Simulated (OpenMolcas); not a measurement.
# Tc³⁺ among point charges: CASSCF and CASPT2 levels and susceptibility, part 2 of 2

Aim: the splitting of the states of Tc³⁺ in the field of 6 point charges, its lowest levels with spin-orbit coupling and its magnetic susceptibility.

OpenMolcas 26.06; ANO-RCC-VDZP, DKH2, active space 4 electrons in 5 orbitals (4d), orbitals: per spin and parity. Surroundings: 6 point charges of -1.1 e arranged as an octahedron (Oh), 1.99 Å from the ion. The steps go on from the part before.

**7. CASPT2: IPEA 0.25, imaginary shift 0.1 (closed shells correlated: 4s 4p)**

a.inp

```
>>> COPY JOB001 $Project.JobIph
&CASPT2
Multistate=5 1 2 3 4 5
NoMult
Frozen=8 6
IPEA=0.25
Imaginary=0.1
MaxIter=60
WThr=0.0 0.3 0.05
PrWF=0.5
NoMix
>>> COPY JOB002 $Project.JobIph
&CASPT2
Multistate=45 1 2 3 4 5 6 7 8 9 10 11 12 13 14 15 16 17 18 19 20 21 22
23 24 25 26 27 28 29 30 31 32 33 34 35 36 37 38 39 40 41 42 43 44 45
NoMult
Frozen=8 6
IPEA=0.25
Imaginary=0.1
MaxIter=60
WThr=0.0 0.3 0.05
PrWF=0.5
NoMix
>>> COPY JOB003 $Project.JobIph
&CASPT2
Multistate=50 1 2 3 4 5 6 7 8 9 10 11 12 13 14 15 16 17 18 19 20 21 22
23 24 25 26 27 28 29 30 31 32 33 34 35 36 37 38 39 40 41 42 43 44 45 46
47 48 49 50
NoMult
Frozen=8 6
IPEA=0.25
Imaginary=0.1
MaxIter=60
WThr=0.0 0.3 0.05
PrWF=0.5
NoMix
```

The run is started by

```console
$ OMP_NUM_THREADS=1 MOLCAS_MEM=1689 MOLCAS_PROJECT=a pymolcas a.inp > a.log
```

Log:

```text
Orbital specifications:
      -----------------------

      Symmetry species                           1   2
                                                ag  au
      Frozen orbitals                            8   6
      Inactive orbitals                          1   3
      Active orbitals                            5   0
      Secondary orbitals                         7  13
      Deleted orbitals                           0   0
      Number of basis functions                 21  22
Type of calculation                        SS-CASPT2
      Fock operator                              state-specific
      IPEA shift                                 0.25
      Real shift                                 0.00
      Imaginary shift                            0.10
      The input orbitals will be transformed to quasi-canonical
Reference energy:       -4285.9793512338
      E2 (Non-variational):      -0.2145639866
      Shift correction:          -0.0001239900
      E2 (Variational):          -0.2146879765
      Total energy:           -4286.1940392104
      Residual norm:              0.0000001276
      Reference weight:           0.95301
      Contributions to the CASPT2 correlation energy
      Active & Virtual Only:         -0.0308889966
      One Inactive Excited:          -0.1049340997
      Two Inactive Excited:          -0.0787408903
Reference energy:       -4285.9793512338
      E2 (Non-variational):      -0.2146108717
      Shift correction:          -0.0001240934
      E2 (Variational):          -0.2147349651
      Total energy:           -4286.1940861989
      Residual norm:              0.0000001647
      Reference weight:           0.95298
      Contributions to the CASPT2 correlation energy
      Active & Virtual Only:         -0.0308889784
      One Inactive Excited:          -0.1049819013
      Two Inactive Excited:          -0.0787399920
::    CASPT2 Root  1     Total energy:  -4286.19403921
::    CASPT2 Root  2     Total energy:  -4286.19408620
::    CASPT2 Root  3     Total energy:  -4286.16368617
::    CASPT2 Root  4     Total energy:  -4286.16368617
::    CASPT2 Root  5     Total energy:  -4286.16368715
Orbital specifications:
      -----------------------

      Symmetry species                           1   2
                                                ag  au
      Frozen orbitals                            8   6
      Inactive orbitals                          1   3
      Active orbitals                            5   0
      Secondary orbitals                         7  13
      Deleted orbitals                           0   0
      Number of basis functions                 21  22
Type of calculation                        SS-CASPT2
      Fock operator                              state-specific
      IPEA shift                                 0.25
      Real shift                                 0.00
      Imaginary shift                            0.10
      The input orbitals will be transformed to quasi-canonical
Reference energy:       -4285.9200594346
      E2 (Non-variational):      -0.2185210145
      Shift correction:          -0.0001364532
      E2 (Variational):          -0.2186574677
      Total energy:           -4286.1387169023
      Residual norm:              0.0000000308
      Reference weight:           0.95177
      Contributions to the CASPT2 correlation energy
      Active & Virtual Only:         -0.0328552672
      One Inactive Excited:          -0.1060727038
      Two Inactive Excited:          -0.0795930435
Reference energy:       -4285.9200594346
      E2 (Non-variational):      -0.2183892609
      Shift correction:          -0.0001385569
      E2 (Variational):          -0.2185278178
      Total energy:           -4286.1385872524
      Residual norm:              0.0000000522
      Reference weight:           0.95177
      Contributions to the CASPT2 correlation energy
      Active & Virtual Only:         -0.0328553272
      One Inactive Excited:          -0.1059452867
      Two Inactive Excited:          -0.0795886471
::    CASPT2 Root  1     Total energy:  -4286.13871690
::    CASPT2 Root  2     Total energy:  -4286.13858725
::    CASPT2 Root  3     Total energy:  -4286.13858763
::    CASPT2 Root  4     Total energy:  -4286.11770183
::    CASPT2 Root  5     Total energy:  -4286.11761190
::    CASPT2 Root  6     Total energy:  -4286.11868543
::    CASPT2 Root  7     Total energy:  -4286.11892009
::    CASPT2 Root  8     Total energy:  -4286.11871768
::    CASPT2 Root  9     Total energy:  -4286.11468696
::    CASPT2 Root 10     Total energy:  -4286.11476784
::    CASPT2 Root 11     Total energy:  -4286.11529425
::    CASPT2 Root 12     Total energy:  -4286.11050111
::    CASPT2 Root 13     Total energy:  -4286.10736080
::    CASPT2 Root 14     Total energy:  -4286.09588096
::    CASPT2 Root 15     Total energy:  -4286.09566358
::    CASPT2 Root 16     Total energy:  -4286.08923811
::    CASPT2 Root 17     Total energy:  -4286.08929219
::    CASPT2 Root 18     Total energy:  -4286.08924774
::    CASPT2 Root 19     Total energy:  -4286.08518324
::    CASPT2 Root 20     Total energy:  -4286.08515989
::    CASPT2 Root 21     Total energy:  -4286.08519508
::    CASPT2 Root 22     Total energy:  -4286.08329048
::    CASPT2 Root 23     Total energy:  -4286.08374850
::    CASPT2 Root 24     Total energy:  -4286.08251242
::    CASPT2 Root 25     Total energy:  -4286.06666799
::    CASPT2 Root 26     Total energy:  -4286.06681466
::    CASPT2 Root 27     Total energy:  -4286.06682001
::    CASPT2 Root 28     Total energy:  -4286.06937625
::    CASPT2 Root 29     Total energy:  -4286.06932257
::    CASPT2 Root 30     Total energy:  -4286.05940468
Orbital specifications:
      -----------------------

      Symmetry species                           1   2
                                                ag  au
      Frozen orbitals                            8   6
      Inactive orbitals                          1   3
      Active orbitals                            5   0
      Secondary orbitals                         7  13
      Deleted orbitals                           0   0
      Number of basis functions                 21  22
Type of calculation                        SS-CASPT2
      Fock operator                              state-specific
      IPEA shift                                 0.25
      Real shift                                 0.00
      Imaginary shift                            0.10
      The input orbitals will be transformed to quasi-canonical
Reference energy:       -4285.8798543895
      E2 (Non-variational):      -0.2228112821
      Shift correction:          -0.0001404930
      E2 (Variational):          -0.2229517752
      Total energy:           -4286.1028061647
      Residual norm:              0.0000008196
      Reference weight:           0.95043
      Contributions to the CASPT2 correlation energy
      Active & Virtual Only:         -0.0333211959
      One Inactive Excited:          -0.1098433581
      Two Inactive Excited:          -0.0796467281
Reference energy:       -4285.8798543895
      E2 (Non-variational):      -0.2225686258
      Shift correction:          -0.0001398766
      E2 (Variational):          -0.2227085024
      Total energy:           -4286.1025628919
      Residual norm:              0.0000008081
      Reference weight:           0.95051
      Contributions to the CASPT2 correlation energy
      Active & Virtual Only:         -0.0332096783
      One Inactive Excited:          -0.1097410028
      Two Inactive Excited:          -0.0796179447
::    CASPT2 Root  1     Total energy:  -4286.10280616
::    CASPT2 Root  2     Total energy:  -4286.10256289
::    CASPT2 Root  3     Total energy:  -4286.10264993
::    CASPT2 Root  4     Total energy:  -4286.09893361
::    CASPT2 Root  5     Total energy:  -4286.09921505
::    CASPT2 Root  6     Total energy:  -4286.08928715
::    CASPT2 Root  7     Total energy:  -4286.08047383
::    CASPT2 Root  8     Total energy:  -4286.08173016
::    CASPT2 Root  9     Total energy:  -4286.08173592
::    CASPT2 Root 10     Total energy:  -4286.08219698
::    CASPT2 Root 11     Total energy:  -4286.07723820
::    CASPT2 Root 12     Total energy:  -4286.07657214
::    CASPT2 Root 13     Total energy:  -4286.07661031
::    CASPT2 Root 14     Total energy:  -4286.06788036
::    CASPT2 Root 15     Total energy:  -4286.06701537
::    CASPT2 Root 16     Total energy:  -4286.05041390
::    CASPT2 Root 17     Total energy:  -4286.05090479
::    CASPT2 Root 18     Total energy:  -4286.05084293
::    CASPT2 Root 19     Total energy:  -4286.04791133
::    CASPT2 Root 20     Total energy:  -4286.04825230
::    CASPT2 Root 21     Total energy:  -4286.04798432
::    CASPT2 Root 22     Total energy:  -4286.03053434
::    CASPT2 Root 23     Total energy:  -4286.03050441
::    CASPT2 Root 24     Total energy:  -4286.03042462
::    CASPT2 Root 25     Total energy:  -4286.03092362
::    CASPT2 Root 26     Total energy:  -4286.03032153
::    CASPT2 Root 27     Total energy:  -4286.03019710
::    CASPT2 Root 28     Total energy:  -4286.02076108
::    CASPT2 Root 29     Total energy:  -4286.02074155
::    CASPT2 Root 30     Total energy:  -4286.02076388
```

Time for this run: 5.2 s (1 thread of Arm Neoverse V2, shared host).

SS-CASPT2: lowest energy less the reference's lowest, -0.2147 hartree; reference weights 0.936 to 0.953.

Spin-free states, with their symmetry labels:

```
state  degeneracy  E (cm-1)  free-ion L (%)
   5E           2         0         D (100)
  5T2           3      6667         D (100)
  3T1           3     12166          H (53)
  3T1           3     16524          H (44)
   3E           2     16769          H (94)
  3T2           3     17371          F (48)
  3A2           1     18340         F (100)
  3A1           1     19029         G (100)
  1T2           3     20058          G (49)
   1E           2     20848          I (80)
   3E           2     21572          G (77)
  1A1           1     22996          G (42)
  3T1           3     23002          H (68)
  3T2           3     23897          H (47)
  3T1           3     24335          G (45)
  1T2           3     24620          I (60)
  1A2           1     24930          I (97)
  1T1           3     25735          I (51)
   3E           2     27371          D (79)
   1E           2     27789          G (57)
  3T2           3     27938          G (73)
  3T2           3     28376          D (90)
  3T1           3     29609          F (38)
  1T2           3     31460          I (88)
```

With spin-orbit coupling:

```tsv
E (cm-1)	Degeneracy	Label	2S+1
0	1	A1	5
150	3	T1	5
280	2	E	5
370	3	T2	5
460	1	A2	5
6610	3	T2	5
6650	3	T1	5
6700	1	A1	5
7310	3	T1	5
7340	2	E	5
7710	3	T2	5
11620	1	A1	3
12300	3	T1	3
12580	3	T2	3
12700	2	E	3
16070	1	A1	3
16450	3	T1	3
16820	3	T2	3
17050	3	T1	3
17110	2	E	3
17540	3	T2	3
17730	3	T1	3
17820	2	E	3
18050	3	T2	3
```

Powder χT (cm³ K/mol): 0.04 at 2 K, 0.10 at 5 K, 0.20 at 10 K, 0.40 at 20 K, 0.98 at 50 K, 1.64 at 100 K, 1.98 at 150 K, 2.16 at 200 K, 2.28 at 250 K, 2.35 at 300 K.

A ligand-field fit to the states below 45000 cm-1 gives 10Dq = 6862 cm-1, B = 677 cm-1 and C = 3229 cm-1 (C/B = 4.77), with a deviation of 449 cm-1.

**8. The methods side by side**

A. CASSCF
B. SS-CASPT2, IPEA 0.25, imaginary shift 0.1 (closed shells correlated: 4s 4p)

```
method  ground state  first state of that spin (cm-1)  first gap with spin-orbit (cm-1)  χT at 300 K
     A            5E                         5T2 6413                             140.4         2.35
     B            5E                         5T2 6667                             146.9         2.35
```

**9. Outcome**

What follows sums up all 2 parts.

| quantity | value |
| --- | --- |
| method | SS-CASPT2, IPEA 0.25, imaginary shift 0.1 (closed shells correlated: 4s 4p) |
| spin-free ground state | 5E, 2-fold in its orbital part |
| first state of the same spin within the active space | 5T2 at 6670 cm⁻¹ |
| lowest level | 1-fold A1 |
| next level | 146.9 cm⁻¹ |
| χT at 300 K | 2.35 cm³ K/mol |
| effective moment at 300 K | 4.34 μB |

Cost by method:

```
                                              method  time of its own steps  time with the reference
                                           A. CASSCF                   19 s                     19 s
B. SS-CASPT2, IPEA 0.25, imaginary shift 0.1, +4s 4p                  5.2 s                     24 s
```

Times are of one thread on a shared host.

The spin-free ground state (5E) comes to 100 % from free-ion D terms and keeps the highest spin of the shell. χT at 300 K is 2.35, against 3.01 cm³ K/mol for the spin alone, so spin-orbit coupling lowers it. An active space of the d shell alone favours high spin; real ions in strong fields can be low spin. A ligand-field fit to the states below 45000 cm-1 gives 10Dq = 6862 cm-1, B = 677 cm-1 and C = 3229 cm-1 (C/B = 4.77), with a deviation of 449 cm-1. CASPT2 does not keep the components of a term degenerate, and the means are used. An orbital doublet at a regular site is open to a Jahn-Teller distortion, which this geometry leaves out. The field of point charges can differ much from that of real complexes. With metal d orbitals alone active, the gaps between spin states are rough; where two lie within a few thousand cm-1, their order is open. This is an electrostatic model: the charges have no orbitals.
